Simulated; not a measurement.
# YFe3: one candidate structure, part 2 of 3

Where does YFe3 go from the start given, structure listed in a database for this formula (R-3m, No. 166)?

DFT PBE, scalar-relativistic, plane waves, PAW.

**3. Relaxing cell and atoms**

input.yaml

```yaml
crystal:
  lattice:
    - [2.5734677126, 1.4857922766, 8.105063]
    - [-2.5734677126, 1.4857922766, 8.105063]
    - [0.0, -2.9715845532, 8.105063]
  atoms:
    - { symbol: "Y", position: [0.85802, 0.85802, 0.85802], spin: -0.35 }
    - { symbol: "Y", position: [0.14198, 0.14198, 0.14198], spin: -0.35 }
    - { symbol: "Y", position: [0.0, 0.0, 0.0], spin: -0.26 }
    - { symbol: Fe, position: [0.917686, 0.419751, 0.419751], spin: 2.36 }
    - { symbol: Fe, position: [0.419751, 0.419751, 0.917686], spin: 2.36 }
    - { symbol: Fe, position: [0.419751, 0.917686, 0.419751], spin: 2.36 }
    - { symbol: Fe, position: [0.082314, 0.580249, 0.580249], spin: 2.36 }
    - { symbol: Fe, position: [0.580249, 0.580249, 0.082314], spin: 2.36 }
    - { symbol: Fe, position: [0.580249, 0.082314, 0.580249], spin: 2.36 }
    - { symbol: Fe, position: [0.66740533, 0.66740533, 0.66740533], spin: 2.53 }
    - { symbol: Fe, position: [0.33259467, 0.33259467, 0.33259467], spin: 2.53 }
    - { symbol: Fe, position: [0.5, 0.5, 0.5], spin: 2.16 }
basis:
  ecutwfc: 420
kpoints:
  mp_grid: { grid: [12, 12, 12] }
hamiltonian:
  xc: pbe
scf:
  occupations: { method: gaussian, width: 0.1 }
output:
  forces: true
  stress: true
  eigenvalues: true
  populations: true
magnetization:
  spin_polarized: true
relax:
  adjacent_minimum: "off"
  f_tol: 0.01
  max_steps: 80
  cell: { stress_tol: 0.05 }
```

Command:

```sh
> dft run input.yaml --threads 4 --pin off --max-ram 10240MiB --backend cpu --events-out ev --progress --plain --runs-dir out
```

The program printed:

```text
Warning: RAYON_NUM_THREADS=4 ignored (pool sized by the plan → 4); use --threads N
basis.fft_grid_basis auto: the FFT boxes are laid along the combinations [[1, 0, -1], [0, 1, -1], [0, 0, 1]] of the cell's own vectors, 5.147, 5.147 and 8.633 Å long. The dense box has 36×36×60 points. Along the cell's own vectors, as sized, it would have 60×60×60, 2.78 times as many. Of the 12 symmetry operations that the crystal satisfies within crystal.symmetry.tolerance (time reversal apart; of a slab, those that keep its plane) the dense box along the cell's own vectors carries 12, and the one as laid loses 8 of those. basis.fft_grid_basis: typed keeps the cell's own vectors: state it where this run's energies or levels are differenced outside the engine with another run's, or held beside a run that keeps those vectors.
Engine: dft, x86_64-unknown-linux-gnu
Pseudopotentials: kind: paw
Pseudopotential: Y, paw, valence charge 11, recommended cutoff 420 eV (normal), Y.paw
Pseudopotential: Fe, paw, valence charge 16, recommended cutoff 420 eV (normal), Fe.paw
Functional definition: PBE
  parameter kappa = 0.804
  parameter beta = 0.06672455060314922
  exchange = pbe_x(kappa = kappa, mu = beta*pi^2/3)
  correlation = pbe_c(beta = beta)
Crystal: 12 atoms, lattice volume = 185.945 Å³
Basis set: ecut = 420 eV, 3645 PW (Γ), FFT grids on a1−a3, a2−a3, a3, exchange–correlation on 72×72×120 points (8 copies of the dense FFT grid, shifted against one another)
Bands: 120, of which v1, the nominal top of the filled ones, is band 89 counted from 1 (88 counted from 0)
Symmetry: 12 space group operations
Space group: R-3m (ITA 166), of the structure as read, at distance tolerance 5.7e-5 Å
Magnetic group: BNS 166.97 (UNI 1327), of the structure as read, at distance tolerance 5.7e-5 Å
k-points: 189 of 1728
Non-local potential: Y, projectors of the file, l = 0: 3, l = 1: 2, l = 2: 2, l = 3: 1
Non-local potential: Fe, projectors of the file, l = 0: 3, l = 1: 2, l = 2: 3, l = 3: 1
PAW form: soft (Blöchl's): semilocal exchange-correlation on the pseudo side does not see the compensation charge
PAW one-centre angular grid: Y, 590 points (default); XC on 64 Gauss nodes
PAW one-centre angular grid: Fe, 590 points (default); XC on 64 Gauss nodes
Initial density: superposition of atomic densities (chi_scale 0.1, normalization cell, long waves kept (reshape's long-wave potential 0.08 eV rms))
Starting moments: Σ|m| = 22.34 μB on 12 of 12 sites
Initial wavefunctions: pseudopotential atomic-orbital guess
Functional: x = pbe(κ = 0.804, μ = 0.2195149727645171), c = pbe(β = 0.06672455060314922)
SCF iter   1: F=—  HF=-51876.811704 eV  |F-HF|=—  |Δ(HF+E_count)|=         —  Δρ=8.15e-2 (↑8.15e-2 ↓7.04e-2)  dr2=4.06e1  dr2_m=5.04e-1  M=17.143 μB ∫|m|=20.207 μB  β_m=0.30  ethr=3.10e-3  ⟨swp⟩=5.1  Hψ=133036  notcnv=0  defer=524
Mixer restart at iter 1: flushing history
preconditioner: auto → Kerker (q_TF=auto, 2.706 Å⁻¹)  [metal: Δε(μ)=0.001 eV  Ē_g=8.960 eV  σ=0.100 eV  W_gap=0.00  n_scr=60 (ndim 8)  ℏωp=27.1 eV  f_vac=0.000  D(μ)=11.26/eV (n_scr^D=110)]
spin=Collinear: Kerker preconditioning applied to the charge; magnetization (m = ρ↑ − ρ↓) channel mixes plain (no charge-response kernel on spin).
SCF iter   2: F=—  HF=-51866.998863 eV  |F-HF|=—  |Δ(HF+E_count)|=    9.81e0  Δρ=2.72e-2 (↑1.38e-2 ↓2.72e-2)  dr2=6.19e0  dr2_m=2.86e-1  M=17.693 μB ∫|m|=21.033 μB  β_m=0.34  ethr=3.10e-3  ⟨swp⟩=2.6  Hψ=85557  notcnv=0  defer=5898
SCF iter   3: F=—  HF=-51867.789567 eV  |F-HF|=—  |Δ(HF+E_count)|=   7.91e-1  Δρ=1.37e-2 (↑1.37e-2 ↓1.21e-2)  dr2=2.26e0  dr2_m=1.78e-1  M=17.661 μB ∫|m|=21.297 μB  β_m=0.63  ethr=3.10e-3  ⟨swp⟩=2.0  Hψ=53575  notcnv=0  defer=5901
SCF iter   4: F=—  HF=-51870.793701 eV  |F-HF|=—  |Δ(HF+E_count)|=    3.00e0  Δρ=1.57e-2 (↑1.57e-2 ↓8.12e-3)  dr2=1.52e0  dr2_m=3.49e-2  M=17.458 μB ∫|m|=21.538 μB  β_m=0.81  ethr=1.28e-3  ⟨swp⟩=2.5  Hψ=67110  notcnv=0  defer=6042
SCF iter   5: F=—  HF=-51871.137732 eV  |F-HF|=—  |Δ(HF+E_count)|=   3.44e-1  Δρ=4.41e-3 (↑4.41e-3 ↓3.59e-3)  dr2=7.90e-2  dr2_m=1.47e-3  M=17.085 μB ∫|m|=21.549 μB  β_m=0.91  ethr=8.61e-4  ⟨swp⟩=2.1  Hψ=69550  notcnv=0  defer=6007
SCF iter   6: F=—  HF=-51871.155785 eV  |F-HF|=—  |Δ(HF+E_count)|=         —  Δρ=4.72e-3 (↑4.72e-3 ↓2.12e-3)  dr2=4.40e-2  dr2_m=7.47e-3  M=17.059 μB ∫|m|=21.760 μB  β_m=0.91  ethr=4.46e-5  ⟨swp⟩=2.0  Hψ=72206  notcnv=0  defer=6228
Mixer restart at iter 6: flushing history
SCF iter   7: F=—  HF=-51871.175038 eV  |F-HF|=—  |Δ(HF+E_count)|=   1.93e-2  Δρ=6.35e-3 (↑6.35e-3 ↓3.70e-3)  dr2=1.28e-1  dr2_m=6.73e-3  M=17.166 μB ∫|m|=21.918 μB  β_m=0.58  ethr=2.49e-5  ⟨swp⟩=2.0  Hψ=84486  notcnv=0  defer=6227  recentre
SCF iter   8: F=—  HF=-51871.153020 eV  |F-HF|=—  |Δ(HF+E_count)|=   2.20e-2  Δρ=1.69e-3 (↑1.69e-3 ↓1.03e-3)  dr2=5.53e-3  dr2_m=1.51e-3  M=17.101 μB ∫|m|=21.840 μB  β_m=0.83  ethr=2.49e-5  ⟨swp⟩=2.0  Hψ=84292  notcnv=0  defer=6261
SCF iter   9: F=—  HF=-51871.153268 eV  |F-HF|=—  |Δ(HF+E_count)|=   2.48e-4  Δρ=2.61e-4 (↑2.55e-4 ↓2.61e-4)  dr2=8.85e-5  dr2_m=1.01e-4  M=17.142 μB ∫|m|=21.925 μB  β_m=0.91  ethr=3.13e-6  ⟨swp⟩=2.0  Hψ=75916  notcnv=0  defer=6254
SCF iter  10: F=—  HF=-51871.153298 eV  |F-HF|=—  |Δ(HF+E_count)|=   3.00e-5  Δρ=3.43e-4 (↑3.43e-4 ↓1.95e-4)  dr2=4.30e-4  dr2_m=1.45e-5  M=17.160 μB ∫|m|=21.953 μB  β_m=0.91  ethr=5.00e-8  ⟨swp⟩=2.0  Hψ=78993  notcnv=0  defer=6254
SCF iter  11: F=—  HF=-51871.153278 eV  |F-HF|=—  |Δ(HF+E_count)|=   2.00e-5  Δρ=1.03e-4 (↑9.54e-5 ↓1.03e-4)  dr2=2.58e-5  dr2_m=1.23e-5  M=17.153 μB ∫|m|=21.946 μB  β_m=0.92  ethr=5.00e-8  ⟨swp⟩=2.0  Hψ=76659  notcnv=0  defer=6254
SCF iter  12: F=—  HF=-51871.153277 eV  |F-HF|=—  |Δ(HF+E_count)|=   1.39e-6  Δρ=2.91e-5 (↑2.73e-5 ↓2.91e-5)  dr2=3.22e-6  dr2_m=2.64e-7  M=17.149 μB ∫|m|=21.939 μB  β_m=0.85  ethr=1.45e-8  ⟨swp⟩=2.0  Hψ=67764  notcnv=0  defer=6254
SCF iter  13: F=—  HF=-51871.153278 eV  |F-HF|=—  |Δ(HF+E_count)|=   7.92e-7  Δρ=3.95e-5 (↑3.95e-5 ↓1.07e-5)  dr2=1.57e-6  dr2_m=1.01e-6  M=17.151 μB ∫|m|=21.941 μB  β_m=0.71  ethr=1.82e-9  ⟨swp⟩=2.0  Hψ=73663  notcnv=0  defer=6254
SCF iter  14: F=—  HF=-51871.153277 eV  |F-HF|=—  |Δ(HF+E_count)|=   4.26e-7  Δρ=7.27e-6 (↑2.92e-6 ↓7.27e-6)  dr2=1.43e-7  dr2_m=1.90e-8  M=17.150 μB ∫|m|=21.942 μB  β_m=0.85  ethr=8.85e-10  ⟨swp⟩=2.0  Hψ=59510  notcnv=0  defer=6254
SCF iter  15: F=—  HF=-51871.153277 eV  |F-HF|=—  |Δ(HF+E_count)|=   1.51e-8  Δρ=3.73e-6 (↑3.12e-6 ↓3.73e-6)  dr2=3.34e-8  dr2_m=1.24e-8  M=17.150 μB ∫|m|=21.942 μB  β_m=0.85  ethr=8.06e-11  ⟨swp⟩=1.8  Hψ=55071  notcnv=0  defer=6254
SCF iter  16: F=—  HF=-51871.153277 eV  |F-HF|=—  |Δ(HF+E_count)|=  3.27e-10  Δρ=1.66e-6 (↑1.66e-6 ↓1.62e-6)  dr2=1.56e-8  dr2_m=1.09e-9  M=17.151 μB ∫|m|=21.942 μB  β_m=0.92  ethr=1.89e-11  ⟨swp⟩=2.1  Hψ=67287  notcnv=0  defer=6254
SCF iter  17: F=-51871.153277 eV  HF=-51871.153277 eV  |F-HF|=2.73e-8  |Δ(HF+E_count)|=   1.72e-9  Δρ=2.10e-6 (↑1.35e-6 ↓2.10e-6)  dr2=2.80e-8  dr2_m=5.66e-10  M=17.151 μB ∫|m|=21.942 μB  ethr=8.79e-12  ⟨swp⟩=8.0  Hψ=154909  notcnv=0
SCF 1 converged in 17 iterations: F = -51871.153277 eV  dr2 = 2.80e-8
relax step   1: F+E_penalty+E_count = -51871.15327724 eV  Δ(F+E_penalty+E_count) = +0.000e0 eV  max|allowed force component| = 1.869e-2 eV/Å  Δτ_max = 0.0000 Å  P = -2.032 GPa  Ω = 185.945 Å³  (17 SCF iters, dr2 threshold 1.00e-7 eV, accepted)
[... 22 lines left out ...]
relax step   2: F+E_penalty+E_count = -51871.18515147 eV  Δ(F+E_penalty+E_count) = -3.187e-2 eV  max|allowed force component| = 5.305e-2 eV/Å  Δτ_max = 0.0070 Å  P = -0.545 GPa  Ω = 182.489 Å³  energy of the carried Pulay correction = +1.094e-3 eV  (12 SCF iters, dr2 threshold 1.20e-6 eV, accepted)
[... 16 lines left out ...]
relax step   3: F+E_penalty+E_count = -51871.18524605 eV  Δ(F+E_penalty+E_count) = -9.458e-5 eV  max|allowed force component| = 1.571e-1 eV/Å  Δτ_max = 0.0254 Å  P = +0.223 GPa  Ω = 180.996 Å³  energy of the carried Pulay correction = +1.573e-3 eV  (10 SCF iters, dr2 threshold 1.10e-6 eV, rejected (line search))
[... 22 lines left out ...]
relax step   4: F+E_penalty+E_count = -51871.18794885 eV  Δ(F+E_penalty+E_count) = -2.797e-3 eV  max|allowed force component| = 1.881e-2 eV/Å  Δτ_max = 0.0052 Å  P = -0.143 GPa  Ω = 181.653 Å³  energy of the carried Pulay correction = +1.362e-3 eV  (16 SCF iters, accepted)
[... 13 lines left out ...]
relax step   5: F+E_penalty+E_count = -51871.18828648 eV  Δ(F+E_penalty+E_count) = -3.376e-4 eV  max|allowed force component| = 6.315e-3 eV/Å  Δτ_max = 0.0026 Å  P = +0.002 GPa  Ω = 181.402 Å³  energy of the carried Pulay correction = +1.442e-3 eV  (8 SCF iters, dr2 threshold 1.80e-7 eV, accepted)
[... 16 lines left out ...]
relax step   6: F+E_penalty+E_count = -51871.18695122 eV  Δ(F+E_penalty+E_count) = +1.335e-3 eV  max|allowed force component| = 6.186e-3 eV/Å  Δτ_max = 0.0000 Å  P = +0.002 GPa  Ω = 181.402 Å³  stress off target by 1.04e-2 GPa  SCF on the basis re-selected at this cell (its energy is not comparable with the rows above)  (11 SCF iters)
basis re-selected at this cell: Δ(F+E_penalty+E_count) = +1.335e-3 eV, ΔP = -0.000 GPa vs the last step (what re-selecting the basis moved, of the pressure what is left beyond the Pulay correction that the steps carried, after the strain that the cell walked since its last selection, with what the two solves' SCF thresholds leave and, on support functions, any second-order correction that the steps lacked; it is no measure of the basis error at this ecutwfc). This SCF's stress stands 1.04e-2 GPa from its target on what of the cell is left free (relax.cell.stress_tol is 5.00e-2 GPa) and its largest allowed force component is 6.19e-3 eV/Å (relax.f_tol is 1.00e-2 eV/Å): within both
SCF converged after 11 iterations
Magnetization: 16.2755 μB (96.6377 up, 80.3623 down)
Absolute magnetization: 20.7123 μB (∫|ρ↑−ρ↓|, with the PAW one-centre terms)
Spin contamination: 1.1354 ħ² per cell (⟨S²⟩ above its minimum at these occupations)
Per-site moments (μB) at R_I (Å): [(-0.29248167808212017, 1.2124325191002678), (-0.29248167808212083, 1.2124325191002667), (-0.22006810692592743, 1.2121654018670531), (2.0050664860761445, 1.0087701539756708), (2.0050664860761453, 1.0087701539756708), (2.0050664860761485, 1.0087701539756708), (2.0050664860761476, 1.008770153975674), (2.0050664860761467, 1.0087701539756742), (2.005066486076148, 1.008770153975674), (2.225191919418503, 1.008770153975674), (2.2251919194185033, 1.0087701539756708), (1.8530508813282291, 1.047077077991802)]
Free energy (F): -51871.186951 eV
Harris-Foulkes:  -51871.186951 eV  (|F-HF|=2.18e-11)
Internal energy: -51871.126651 eV  (E = F + TS)
E sigma→0 (E₀):  -51871.156801 eV
Entropy (-TS):   -0.060300 eV (-5.025 meV/atom)
Fermi energy:    15.453301 eV
--- Per-component energies (eV) ---
  E_band       = -2469.368017
  E_kinetic    = 4083.581465
  E_local      = -25108.098335  (includes V_loc(G=0)·N_el)
  E_nonlocal   = 2115.973020
  E_hartree    = 10632.540888
  E_xc         = -1583.962578
  E_vxc        = -1967.272442  (∫ρ·V_xc dr)
  E_paw        = -20776.357222  (= ΣΔE_a)
  E_vpaw       = -2858.641433  (= ΣTr[D̂ρ^β])
  E_aug_tail   = 0.007371  (compensation charges beyond the density's cutoff)
  E_ewald      = -21234.811260
  E_smearing   = -0.060300  (= −TS)
  E_closure    = 0.000000  (closes the sum)
  Σ components = -51871.186951   (vs F -51871.186951, Δ=0.00e0)
--- Forces (eV/Å), atoms counted from 1 ---
  atom   1  Y      0.00000000     0.00000000    -0.00618565
  atom   2  Y     -0.00000000    -0.00000000     0.00618565
  atom   3  Y      0.00000000     0.00000000     0.00000000
  atom   4  Fe     0.00244886     0.00141385     0.00052412
  atom   5  Fe    -0.00000000    -0.00282770     0.00052412
  atom   6  Fe    -0.00244886     0.00141385     0.00052412
  atom   7  Fe    -0.00244886    -0.00141385    -0.00052412
  atom   8  Fe     0.00000000     0.00282770    -0.00052412
  atom   9  Fe     0.00244886    -0.00141385    -0.00052412
  atom  10  Fe     0.00000000     0.00000000    -0.00027837
  atom  11  Fe    -0.00000000    -0.00000000     0.00027837
  atom  12  Fe     0.00000000    -0.00000000     0.00000000
  max |Σ_I F_I| component: 1.19e-18 eV/Å
--- Stress (GPa, compression-positive) ---
       -0.002738      -0.000000       0.000000
       -0.000000      -0.002738       0.000000
        0.000000       0.000000       0.010406
  P = ⅓ Tr σ = 0.0016 GPa (0.016 kbar)
--- Band table (eV; the first three rows and the last of 378) ---
  k-point 0 ↑: bands = ["-72.5448", "-72.5360", "-72.3408", "-72.3375", "-72.3080", "-72.3080", "-72.3080", "-72.3080", "-72.1273", "-38.6649", "-38.6649", "-38.6616", "-38.6244", "-38.6244", "-38.6106", "-38.5653", "-38.4190", "-38.4190", "-38.4116", "-38.4116", "-38.4021", "-38.3699", "-38.3498", "-38.3498", "-38.3175", "-38.3154", "-38.3154", "-38.2806", "-38.2806", "-38.2791", "-38.2791", "-38.2756", "-38.2756", "-38.1704", "-38.1373", "-38.1373", "-26.2343", "-25.9316", "-25.7920", "-6.3954", "-6.2733", "-6.2733", "-6.2294", "-6.2294", "-5.9984", "-5.8973", "-5.7501", "-5.7501", "8.3583", "10.3264", "10.8809", "11.3485", "11.4453", "11.8662", "11.8662", "11.9467", "11.9467", "11.9678", "12.2544", "12.2544", "12.2747", "12.4661", "12.4661", "12.5483", "12.5483", "12.5508", "13.0320", "13.0320", "13.3385", "13.4679", "13.4679", "13.5579", "13.5579", "13.6634", "13.6634", "13.7444", "13.9071", "14.0067", "14.0067", "14.1262", "14.1918", "14.1918", "14.2520", "14.3058", "14.3335", "14.3335", "14.5821", "14.5821", "14.6753", "14.6753", "14.6756", "14.6756", "15.3210", "15.3210", "15.6238", "15.6240", "16.1749", "16.3179", "16.4553", "16.4553", "16.5590", "16.5590", "16.6902", "16.7162", "16.7162", "16.9172", "16.9172", "17.7537", "17.7537", "18.0449", "20.8960", "21.0065", "21.0065", "21.5336", "22.3981", "22.3981", "22.9720", "22.9720", "23.3978", "23.4377"]
[... 3 lines left out ...]
--- Relaxed structure (5 steps of the walk, 4 accepted, 1 SCFs on fresh bases) ---
  F+E_penalty+E_count = -51871.18695122 eV   max|allowed force component| = 6.186e-3 eV/Å   (the final SCF, on the basis selected at the relaxed cell)
  cell:  # Å, volume = 181.4024 Å³
    - [2.5448379732102504, 1.4692628888769197, 8.085969222314965]
    - [-2.5448379732102504, 1.4692628888769197, 8.085969222314965]
    - [-8.087036483157496e-18, -2.9385257777538394, 8.085969222314965]
  atoms:
    - { symbol: Y, position: [0.8581507454221226, 0.8581507454221226, 0.8581507454221226] }
    - { symbol: Y, position: [0.1418492545778775, 0.1418492545778775, 0.1418492545778775] }
    - { symbol: Y, position: [2.8741624025762054e-20, 1.1187453713324372e-20, 2.0147420673459988e-22] }
    - { symbol: Fe, position: [0.9178925731977492, 0.419219230285739, 0.41921923028573893] }
    - { symbol: Fe, position: [0.419219230285739, 0.419219230285739, 0.9178925731977492] }
    - { symbol: Fe, position: [0.419219230285739, 0.9178925731977492, 0.41921923028573893] }
    - { symbol: Fe, position: [0.08210742680225097, 0.5807807697142613, 0.5807807697142612] }
    - { symbol: Fe, position: [0.5807807697142612, 0.5807807697142612, 0.08210742680225103] }
    - { symbol: Fe, position: [0.5807807697142613, 0.08210742680225097, 0.5807807697142612] }
    - { symbol: Fe, position: [0.6674212752726415, 0.6674212752726415, 0.6674212752726415] }
    - { symbol: Fe, position: [0.3325787247273584, 0.3325787247273584, 0.3325787247273584] }
    - { symbol: Fe, position: [0.5, 0.5, 0.5] }
--- Löwdin populations: 12 sites ---
  site symbol       q [e]    m [muB]
     0      Y     11.1192    -0.6884
     1      Y     11.1192    -0.6884
     2      Y     11.0437    -0.5730
     3     Fe     15.7719     2.0598
     4     Fe     15.7719     2.0598
     5     Fe     15.7719     2.0598
     6     Fe     15.7719     2.0598
     7     Fe     15.7719     2.0598
     8     Fe     15.7719     2.0598
     9     Fe     15.7469     2.2769
    10     Fe     15.7469     2.2769
    11     Fe     15.7559     1.8930
  spilling = 0.010379 (of n_electrons = 177.000000)
```

Run time: 11 min. Hardware: 4 threads of Intel Xeon 6975P-C (Granite Rapids), shared host; peak memory 5 GiB.

The steps of the relaxation:

```csv
step,energy from step 1 (eV/cell),largest force component (eV/Å),pressure (GPa),volume (Å³)
1,0.0000,0.0187,-2.03,185.95
2,-0.0319,0.0531,-0.54,182.49
3,-0.0320,0.1571,0.22,181.00
4,-0.0347,0.0188,-0.14,181.65
5,-0.0350,0.0063,0.00,181.40
6,-0.0337,0.0062,0.00,181.40
```

Step 1 is the start. Step 6 repeats the geometry before it on a plane-wave basis chosen anew for that cell, so its energy need not be comparable with the rows above. Step 3 was tried and not accepted.

Lengths and angles in the start's conventional setting:

|  | before | after | change |
| --- | --- | --- | --- |
| a (Å) | 5.147 | 5.090 | -1.1 % |
| b (Å) | 5.147 | 5.090 | -1.1 % |
| c (Å) | 24.315 | 24.258 | -0.2 % |
| volume (Å³/atom) | 15.50 | 15.12 | -2.4 % |
| shortest distance (Å) | 2.455 | 2.446 | -0.4 % |
| space group (0.01 Å) | R-3m | R-3m | same |

The run keeps the 12 symmetry operations of the start, so it could not have lowered the symmetry.

Site by site:

```csv
atom,moment in the atom's sphere (μB),Löwdin electrons
Y1,-0.29,11.12
Y2,-0.29,11.12
Y3,-0.22,11.04
Fe4,2.01,15.77
Fe5,2.01,15.77
Fe6,2.01,15.77
Fe7,2.01,15.77
Fe8,2.01,15.77
Fe9,2.01,15.77
Fe10,2.23,15.75
Fe11,2.23,15.75
Fe12,1.85,15.76
```

The Löwdin counts miss 1.84 of the 177 electrons, which the atomic orbitals do not span, so they are no charges.

[end of part 2 of 3]
